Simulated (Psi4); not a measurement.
# A workflow on AsH3 (arsine)

Aim: a geometry optimisation (singlet AsH3, B3LYP/def2-SVPD), then the energy (doublet [AsH3]+, UB3LYP/def2-SVPD), then a structure relaxation (doublet [AsH3]+, UB3LYP/def2-SVPD), then a single-point energy (doublet [AsH3]−, UB3LYP/def2-SVPD), then a geometry optimisation (doublet [AsH3]−, UB3LYP/def2-SVPD) of AsH3. 

The calculation is run with Psi4 1.11.

**The experiment to reproduce.**

From NIST CCCBDB, for the gas: dipole moment 0.2 D.

The results are compared with them further down.

### Step 1. The structure to begin with

AsH3 has 4 atoms, charge 0, and is taken as a singlet. As SMILES, `[AsH3]`. Geometry: relaxed at PBE0-D4/def2-TZVP. The run starts from this shape.

Bond lengths: As1–H2 1.522 Å, As1–H3 1.522 Å, As1–H4 1.522 Å. Angles: H2–As1–H3 92.0°, H2–As1–H4 92.0°, H3–As1–H4 92.0°.

### Step 2. A geometry optimisation at B3LYP/def2-SVPD (density fitting) (run 1)

Input file job.py:

```python
import psi4

psi4.set_memory(1600000000)
psi4.set_num_threads(1)
psi4.set_output_file('output.dat', False)

mol = psi4.geometry("""
0 1
As    -0.40780290     0.92143046    -0.65384524
H      0.66121517     1.19109438     2.00197586
H     -2.01822750    -1.33320178     0.11546227
H      1.76481523    -0.77951203    -1.46359288
units bohr
symmetry c1
""")

options = {'reference': 'rks'}
psi4.set_options(options)

E, wfn = psi4.optimize('b3lyp/def2-SVPD', return_wfn=True)
print(f'b3lyp/def2-SVPD energy: {E:.10f} Eh')
print(mol.to_string(dtype='xyz', units='Angstrom'))
```

Command:

```
$ python job.py
```

output.dat:

```text
[...]
  Running in c1 symmetry.
[...]
  Nuclear repulsion =   35.153177912119610
[...]
  Multiplicity = 1
[...]
  Nalpha       = 18
  Nbeta        = 18
[...]
    Number of basis functions: 62
[...]
   @DF-RKS iter   1: -2236.25410997504787   -1.98512e+00   3.80594e-02 ADIIS/DIIS
[...]
   @DF-RKS iter   6: -2237.43233369991594   -9.54969e-12   5.82683e-09 DIIS
[...]
    Orbital Energies [Eh]
    ---------------------
    Doubly Occupied:
       1A   -425.810869     2A    -53.819758     3A    -48.121788
       4A    -48.121788     5A    -48.120510     6A     -6.991414
       7A     -5.052017     8A     -5.052017     9A     -5.047354
      10A     -1.641358    11A     -1.641358    12A     -1.637734
      13A     -1.637734    14A     -1.635537    15A     -0.636722
      16A     -0.367056    17A     -0.367052    18A     -0.279808
[...]
  @DF-RKS Final Energy: -2237.43233369991594
   => Energetics <=
    Nuclear Repulsion Energy =             34.9670760351437337
    One-Electron Energy =               -3185.2880114892795973
    Two-Electron Energy =                 980.5909515792294542
    DFT Exchange-Correlation Energy =     -67.7023498250094065
    Empirical Dispersion Energy =           0.0000000000000000
    VV10 Nonlocal Energy =                  0.0000000000000000
    Total Energy =                      -2237.4323336999159437
[...]
 Multipole Moments:
 ------------------------------------------------------------------------------------
     Multipole            Electronic (a.u.)      Nuclear  (a.u.)        Total (a.u.)
 ------------------------------------------------------------------------------------
 L = 1.  Multiply by 2.5417464519 to convert [e a0] to [Debye]
 Dipole X            :         -0.8466074            0.8762367            0.0296292
 Dipole Y            :          1.9131392           -1.9800798           -0.0669406
 Dipole Z            :         -1.3574744            1.4049693            0.0474949
 Magnitude           :                                                    0.0872623
[...]
  -Total Gradient:
     Atom            X                  Y                   Z
    ------   -----------------  -----------------  -----------------
       1        0.000005660596    -0.000010922464     0.000008366558
       2       -0.000001106291     0.000010845462     0.000007210762
       3       -0.000010319525    -0.000003129491    -0.000005679433
       4        0.000008472366     0.000004894743    -0.000012669820
[...]
    Final optimized geometry and variables:
    Molecular point group: c1
    Full point group: C1
    Geometry (in Bohr), charge = 0, multiplicity = 1:
    AS          -0.021195915395     0.047897566766    -0.033985807413
    H            1.053414902760     0.319606212876     2.635939576695
    H           -1.640694480480    -2.218529813153     0.739097190309
    H            2.162981439635    -1.661775889558    -0.848535834124
[...]
```

Standard output:

```text
Optimizer: Optimization complete!
b3lyp/def2-SVPD energy: -2237.4323336999 Eh
4
0 1 AsH3
As                   -0.011216395386     0.025346300779    -0.017984514769
H                     0.557443159921     0.169128324243     1.394879152690
H                    -0.868218128742    -1.173995418313     0.391113389582
H                     1.144600484957    -0.879373929995    -0.449025825855
```

Wall time 14 s (1 thread of Intel Xeon Platinum 8259CL at 2.50GHz (Skylake/Cascade Lake), shared host); peak memory 0.4 GiB.

The path in brief:

| step | energy from the first frame kept (eV) | largest force (eV/Å) |
| --- | --- | --- |
| 0 | 0.0000 | 0.2229 |
| 1 | -0.0017 | 0.0290 |
| 2 | -0.0017 | 0.0008 |

After the run. Bond lengths: As1–H2 1.530 Å, As1–H3 1.530 Å, As1–H4 1.530 Å. Angles: H2–As1–H3 92.0°, H2–As1–H4 92.0°, H3–As1–H4 92.0°.

### Step 3. The doublet cation: the energy at UB3LYP/def2-SVPD (density fitting) (run 2)

Input file calc.dat:

```
memory 1600 mb

molecule system {
  1 2
  As    -0.215855     0.487726    -0.346089
  H      0.352804     0.631508     1.066774
  H     -1.072857    -0.711615     0.063008
  H      0.939962    -0.416994    -0.777131
  symmetry c1
}

set basis def2-SVPD
set reference uks

energy_value, wavefunction = energy('b3lyp', return_wfn=True)
```

Command:

```
$ psi4 -i calc.dat -o calc.out -n 1
```

calc.out:

```text
[...]
  Running in c1 symmetry.
[...]
  Nuclear repulsion =   34.967086011256910
[...]
  Multiplicity = 2
[...]
  Nalpha       = 18
  Nbeta        = 17
[...]
    Number of basis functions: 62
[...]
   @DF-UKS iter   1: -2236.09794516344982   -1.84163e+00   3.64144e-02 ADIIS/DIIS
[...]
   @DF-UKS iter   8: -2237.04607438339644   -5.98729e-08   3.74535e-07 DIIS
[...]
   @S^2 Observed:                7.513533145E-01
[...]
    Orbital Energies [Eh]
    ---------------------
    Alpha Occupied:
       1A   -426.149626     2A    -54.156396     3A    -48.460117
       4A    -48.457583     5A    -48.457583     6A     -7.328821
       7A     -5.392553     8A     -5.385587     9A     -5.385587
      10A     -1.978528    11A     -1.978024    12A     -1.978024
      13A     -1.972124    14A     -1.972124    15A     -0.947878
      16A     -0.654442    17A     -0.654439    18A     -0.611851
    Alpha Virtual:
      19A     -0.257169    20A     -0.257168    21A     -0.209345
      22A     -0.123707    23A     -0.116511    24A     -0.116510
      25A     -0.058688    26A     -0.050812    27A     -0.050812
[...]
  @DF-UKS Final Energy: -2237.04607438339644
   => Energetics <=
    Nuclear Repulsion Energy =             34.9670860112569102
    One-Electron Energy =               -3173.5143048628574434
    Two-Electron Energy =                 968.9639748616796169
    DFT Exchange-Correlation Energy =     -67.4628303934755280
    Empirical Dispersion Energy =           0.0000000000000000
    VV10 Nonlocal Energy =                  0.0000000000000000
    Total Energy =                      -2237.0460743833964443
[...]
 Multipole Moments:
 ------------------------------------------------------------------------------------
     Multipole            Electronic (a.u.)      Nuclear  (a.u.)        Total (a.u.)
 ------------------------------------------------------------------------------------
 L = 1.  Multiply by 2.5417464519 to convert [e a0] to [Debye]
 Dipole X            :         -0.7925767            0.8762359            0.0836593
 Dipole Y            :          1.7910346           -1.9800789           -0.1890443
 Dipole Z            :         -1.2708332            1.4049670            0.1341338
 Magnitude           :                                                    0.2464315
[...]
```

It took 7.8 s on 1 thread of Intel Xeon Platinum 8259CL at 2.50GHz (Skylake/Cascade Lake), shared host; peak memory 0.37 GiB.

### Step 4. The doublet cation: a geometry optimisation at UB3LYP/def2-SVPD (density fitting) (run 3)

Input file job.inp:

```
memory 1600 mb

molecule {
  1 2
  As    -0.215855     0.487726    -0.346089
  H      0.352804     0.631508     1.066774
  H     -1.072857    -0.711615     0.063008
  H      0.939962    -0.416994    -0.777131
  symmetry c1
}

set basis def2-SVPD
set reference uks
set geom_maxiter 50

e, wfn = opt('b3lyp', return_wfn=True)
print_variables()
```

Command:

```
$ psi4 -i job.inp -o job.out -n 1
```

job.out:

```text
[...]
  Running in c1 symmetry.
[...]
  Nuclear repulsion =   34.967086011256910
[...]
  Multiplicity = 2
[...]
  Nalpha       = 18
  Nbeta        = 17
[...]
    Number of basis functions: 62
[...]
   @DF-UKS iter   1: -2236.09794516344982   -1.84163e+00   3.64144e-02 DIIS/ADIIS
[...]
   @DF-UKS iter   6: -2237.07309458555164   -2.72848e-12   3.71110e-09 DIIS
[...]
   @S^2 Observed:                7.513897973E-01
[...]
    Orbital Energies [Eh]
    ---------------------
    Alpha Occupied:
       1A   -426.143480     2A    -54.151258     3A    -48.455233
       4A    -48.452315     5A    -48.452315     6A     -7.324095
       7A     -5.388311     8A     -5.381071     9A     -5.381071
      10A     -1.974519    11A     -1.972993    12A     -1.972993
      13A     -1.968381    14A     -1.968381    15A     -0.948246
      16A     -0.682190    17A     -0.682189    18A     -0.553869
    Alpha Virtual:
      19A     -0.255127    20A     -0.227439    21A     -0.227438
      22A     -0.143927    23A     -0.116447    24A     -0.116447
      25A     -0.056907    26A     -0.056907    27A     -0.025546
[...]
  @DF-UKS Final Energy: -2237.07309458555164
   => Energetics <=
    Nuclear Repulsion Energy =             35.4253813424664514
    One-Electron Energy =               -3174.5485731119979391
    Two-Electron Energy =                 969.5238439649380098
    DFT Exchange-Correlation Energy =     -67.4737467809588338
    Empirical Dispersion Energy =           0.0000000000000000
    VV10 Nonlocal Energy =                  0.0000000000000000
    Total Energy =                      -2237.0730945855520986
[...]
 Multipole Moments:
 ------------------------------------------------------------------------------------
     Multipole            Electronic (a.u.)      Nuclear  (a.u.)        Total (a.u.)
 ------------------------------------------------------------------------------------
 L = 1.  Multiply by 2.5417464519 to convert [e a0] to [Debye]
 Dipole X            :         -0.3703914            0.4514037            0.0810124
 Dipole Y            :          0.8369722           -1.0200356           -0.1830634
 Dipole Z            :         -0.5938627            0.7237575            0.1298947
 Magnitude           :                                                    0.2386375
[...]
  -Total Gradient:
     Atom            X                  Y                   Z
    ------   -----------------  -----------------  -----------------
       1       -0.000016161952     0.000036175426    -0.000023836060
       2        0.000003748292    -0.000016643323     0.000004795869
       3        0.000010872230    -0.000009404166     0.000008541405
       4       -0.000000294079    -0.000010126562     0.000011524927
[...]
    Final optimized geometry and variables:
    Molecular point group: c1
    Full point group: C1
    Geometry (in Angstrom), charge = 1, multiplicity = 2:
    AS          -0.005778259523     0.013057114882    -0.009264563270
    H            0.460049892404     0.580207658138     1.305667800547
    H           -1.156168037730    -0.942438967376     0.167738170011
    H            1.125673279886    -0.608433078120    -0.784679424770
  Variable Map:
  ----------------------------------------------------------------------------
  "CURRENT ENERGY"              =>   -2237.073094585552
  "CURRENT REFERENCE ENERGY"    =>   -2237.073094585552
  "DD SOLVATION ENERGY"         =>       0.000000000000
  "DFT FUNCTIONAL TOTAL ENERGY" =>   -2237.073094585552
[...]
```

On the terminal:

```text
Optimizer: Optimization complete!
```

Run time: 45 s. Hardware: 1 thread of Intel Xeon Platinum 8259CL at 2.50GHz (Skylake/Cascade Lake), shared host; peak memory 0.4 GiB.

The path in brief:

| step | energy from the first frame kept (eV) | largest force (eV/Å) |
| --- | --- | --- |
| 0 | 0.0000 | 3.0611 |
| 1 | -0.2423 | 2.5720 |
| 2 | -0.6258 | 1.1151 |
| 3 | -0.7185 | 0.4176 |
| 4 | -0.7332 | 0.1431 |
| 5 | -0.7351 | 0.0349 |
| 6 | -0.7353 | 0.0091 |
| 7 | -0.7353 | 0.0024 |

After the run. Bond lengths: As1–H2 1.506 Å, As1–H3 1.506 Å, As1–H4 1.506 Å. Angles: H2–As1–H3 111.9°, H2–As1–H4 111.9°, H3–As1–H4 111.9°.

### Step 5. The doublet anion: a single-point energy at UB3LYP/def2-SVPD (density fitting) (run 4)

Input file input.in:

```
memory 1600 MB

molecule molecule1 {
  -1 2
  As    -0.215855     0.487726    -0.346089
  H      0.352804     0.631508     1.066774
  H     -1.072857    -0.711615     0.063008
  H      0.939962    -0.416994    -0.777131
  symmetry c1
}

set {
  basis     def2-SVPD
  reference uks
}

energy("b3lyp")
```

Command:

```
$ psi4 -n 1 input.in input.out
```

input.out:

```text
[...]
  Running in c1 symmetry.
[...]
  Nuclear repulsion =   34.967086011256910
[...]
  Multiplicity = 2
[...]
  Nalpha       = 19
  Nbeta        = 18
[...]
    Number of basis functions: 62
[...]
   @DF-UKS iter   1: -2235.96560074592162   -1.70928e+00   3.90824e-02 DIIS/ADIIS
[...]
   @DF-UKS iter  11: -2237.37093953184922   -2.63221e-08   5.27259e-07 DIIS
[...]
   @S^2 Observed:                7.505717517E-01
[...]
    Orbital Energies [Eh]
    ---------------------
    Alpha Occupied:
       1A   -425.606331     2A    -53.616155     3A    -47.917993
       4A    -47.917993     5A    -47.916639     6A     -6.788342
       7A     -4.848776     8A     -4.848776     9A     -4.843865
      10A     -1.438459    11A     -1.438458    12A     -1.434627
      13A     -1.434627    14A     -1.432342    15A     -0.440991
      16A     -0.173295    17A     -0.173290    18A     -0.089061
      19A      0.117737
    Alpha Virtual:
      20A      0.182653    21A      0.182655    22A      0.272609
      23A      0.272612    24A      0.272797    25A      0.294754
[...]
  @DF-UKS Final Energy: -2237.37093953184922
   => Energetics <=
    Nuclear Repulsion Energy =             34.9670860112569102
    One-Electron Energy =               -3192.4713122082739574
    Two-Electron Energy =                 987.9491820056143752
    DFT Exchange-Correlation Energy =     -67.8158953404462608
    Empirical Dispersion Energy =           0.0000000000000000
    VV10 Nonlocal Energy =                  0.0000000000000000
    Total Energy =                      -2237.3709395318492170
[...]
 Multipole Moments:
 ------------------------------------------------------------------------------------
     Multipole            Electronic (a.u.)      Nuclear  (a.u.)        Total (a.u.)
 ------------------------------------------------------------------------------------
 L = 1.  Multiply by 2.5417464519 to convert [e a0] to [Debye]
 Dipole X            :         -0.8695327            0.8762359            0.0067033
 Dipole Y            :          1.9650999           -1.9800789           -0.0149790
 Dipole Z            :         -1.3942373            1.4049670            0.0107297
 Magnitude           :                                                    0.0196069
[...]
```

Run time: 8.1 s. Hardware: 1 thread of Intel Xeon Platinum 8259CL at 2.50GHz (Skylake/Cascade Lake), shared host; peak memory 0.37 GiB.

### Step 6. The doublet anion: a geometry optimisation at UB3LYP/def2-SVPD (density fitting) (run 5)

Input file input.dat:

```
memory 1600 MB

molecule system {
  -1 2
  As
  H 1 r2
  H 1 r3 2 a3
  H 1 r4 2 a4 3 d4

  r2 = 1.52978
  r3 = 1.529782
  a3 = 92.00281
  r4 = 1.529781
  a4 = 92.00361
  d4 = -92.07589
  units angstrom
  symmetry c1
}

set globals {
  basis def2-SVPD
  reference uks
  geom_maxiter 50
}

energy_value = optimize("b3lyp")
print_variables()
```

Command:

```
$ psi4 -i input.dat -o output.dat -n 1
```

output.dat:

```text
[...]
  Running in c1 symmetry.
[...]
  Nuclear repulsion =   34.967082260960183
[...]
  Multiplicity = 2
[...]
  Nalpha       = 19
  Nbeta        = 18
[...]
    Number of basis functions: 62
[...]
   @DF-UKS iter   1: -2235.96543769815071   -1.70912e+00   3.90830e-02 ADIIS/DIIS
[...]
   @DF-UKS iter   9: -2237.37330514830001   -1.50067e-11   5.22930e-09 DIIS
[...]
   @S^2 Observed:                7.507470730E-01
[...]
    Orbital Energies [Eh]
    ---------------------
    Alpha Occupied:
       1A   -425.607394     2A    -53.616769     3A    -47.918668
       4A    -47.918668     5A    -47.917236     6A     -6.788529
       7A     -4.848968     8A     -4.848968     9A     -4.843774
      10A     -1.438494    11A     -1.438494    12A     -1.434350
      13A     -1.434350    14A     -1.432240    15A     -0.428014
      16A     -0.168173    17A     -0.168170    18A     -0.082048
      19A      0.113685
    Alpha Virtual:
      20A      0.178518    21A      0.178519    22A      0.269136
      23A      0.273472    24A      0.273477    25A      0.296340
[...]
  @DF-UKS Final Energy: -2237.37330514830001
   => Energetics <=
    Nuclear Repulsion Energy =             33.7398966924527386
    One-Electron Energy =               -3190.0905978883092757
    Two-Electron Energy =                 986.7719588695107404
    DFT Exchange-Correlation Energy =     -67.7945628219543011
    Empirical Dispersion Energy =           0.0000000000000000
    VV10 Nonlocal Energy =                  0.0000000000000000
    Total Energy =                      -2237.3733051483000054
[...]
 Multipole Moments:
 ------------------------------------------------------------------------------------
     Multipole            Electronic (a.u.)      Nuclear  (a.u.)        Total (a.u.)
 ------------------------------------------------------------------------------------
 L = 1.  Multiply by 2.5417464519 to convert [e a0] to [Debye]
 Dipole X            :          1.6217463           -1.5878225            0.0339237
 Dipole Y            :         -1.4765807            1.4456853           -0.0308954
 Dipole Z            :         -1.3553527            1.3269924           -0.0283603
 Magnitude           :                                                    0.0539412
[...]
  -Total Gradient:
     Atom            X                  Y                   Z
    ------   -----------------  -----------------  -----------------
       1        0.000003757095    -0.000003292705    -0.000004702130
       2       -0.000017489302     0.000014529956    -0.000031782266
       3       -0.000015296569    -0.000031988755     0.000018072696
       4        0.000030092160     0.000017996088     0.000018684976
[...]
    Final optimized geometry and variables:
    Molecular point group: c1
    Full point group: C1
    Geometry (in Angstrom), charge = -1, multiplicity = 2:
    AS
    H             1          r2
    H             1          r3      2          a3
    H             1          r4      2          a4      3          d4
    a3        =   94.9032008484
    a4        =   94.9047477052
    d4        =  -95.3645039133
    r2        =    1.5846540877
    r3        =    1.5846381550
    r4        =    1.5846630548
[...]
```

On the terminal:

```text
Optimizer: Optimization complete!
```

Wall time 41 s (1 thread of Intel Xeon Platinum 8259CL at 2.50GHz (Skylake/Cascade Lake), shared host); peak memory 0.4 GiB.

The path in brief:

| step | energy from the first frame kept (eV) | largest force (eV/Å) |
| --- | --- | --- |
| 0 | 0.0000 | 0.8688 |
| 1 | -0.0551 | 0.1400 |
| 2 | -0.0588 | 0.2243 |
| 3 | -0.0620 | 0.1665 |
| 4 | -0.0643 | 0.0163 |
| 5 | -0.0644 | 0.0021 |

After the run. Bond lengths: As1–H2 1.585 Å, As1–H3 1.585 Å, As1–H4 1.585 Å. Angles: H2–As1–H3 94.9°, H2–As1–H4 94.9°, H3–As1–H4 94.9°.

### Step 7. Summary of results

| quantity | value |
| --- | --- |
| run 1, B3LYP/def2-SVPD: total energy at the end | -2237.43233 Eh |
| run 1, B3LYP/def2-SVPD: dipole moment | 0.22 D |
| run 1, B3LYP/def2-SVPD: HOMO energy | -7.61 eV |
| run 1, B3LYP/def2-SVPD: LUMO energy | 0.12 eV |
| run 1, B3LYP/def2-SVPD: HOMO–LUMO gap | 7.74 eV |
| doublet cation, run 2: total energy | -2237.04607 Eh |
| doublet cation, run 2: HOMO energy (highest over α and β) | -16.65 eV |
| doublet cation, run 2: LUMO energy (lowest over α and β) | -13.43 eV |
| doublet cation, run 2: ⟨S²⟩ | 0.751 |
| doublet cation, run 3: total energy at the end | -2237.07309 Eh |
| doublet cation, run 3: HOMO energy (highest over α and β) | -15.07 eV |
| doublet cation, run 3: LUMO energy (lowest over α and β) | -11.81 eV |
| doublet cation, run 3: ⟨S²⟩ | 0.751 |
| doublet anion, run 4: total energy | -2237.37094 Eh |
| doublet anion, run 4: HOMO energy (highest over α and β) | 3.20 eV |
| doublet anion, run 4: LUMO energy (lowest over α and β) | 4.41 eV |
| doublet anion, run 4: ⟨S²⟩ | 0.751 |
| doublet anion, run 5: total energy at the end | -2237.37331 Eh |
| doublet anion, run 5: HOMO energy (highest over α and β) | 3.09 eV |
| doublet anion, run 5: LUMO energy (lowest over α and β) | 4.32 eV |
| doublet anion, run 5: ⟨S²⟩ | 0.751 |
| adiabatic electron affinity (to the doublet anion, no zero-point term) | -1.606 eV |
| adiabatic ionisation energy (to the doublet cation, no zero-point term) | 9.775 eV |

The adiabatic electron affinity (to the doublet anion, no zero-point term) is −1.61 eV (−155 kJ/mol). A negative value puts this state of the anion above the relaxed parent: the electron is not bound at this level, and such a value depends on the basis. The adiabatic ionisation energy (to the doublet cation, no zero-point term) is 9.78 eV (943 kJ/mol). The optimisation (run 1, B3LYP/def2-SVPD) took 3 steps and changed the energy by -0.002 eV. At B3LYP/def2-SVPD: Experiment gives 0.20 D for the dipole moment (NIST CCCBDB), so the computed value is 0.02 D (11 %) too high. The optimisation (doublet cation, run 3) took 8 steps and changed the energy by -0.735 eV.
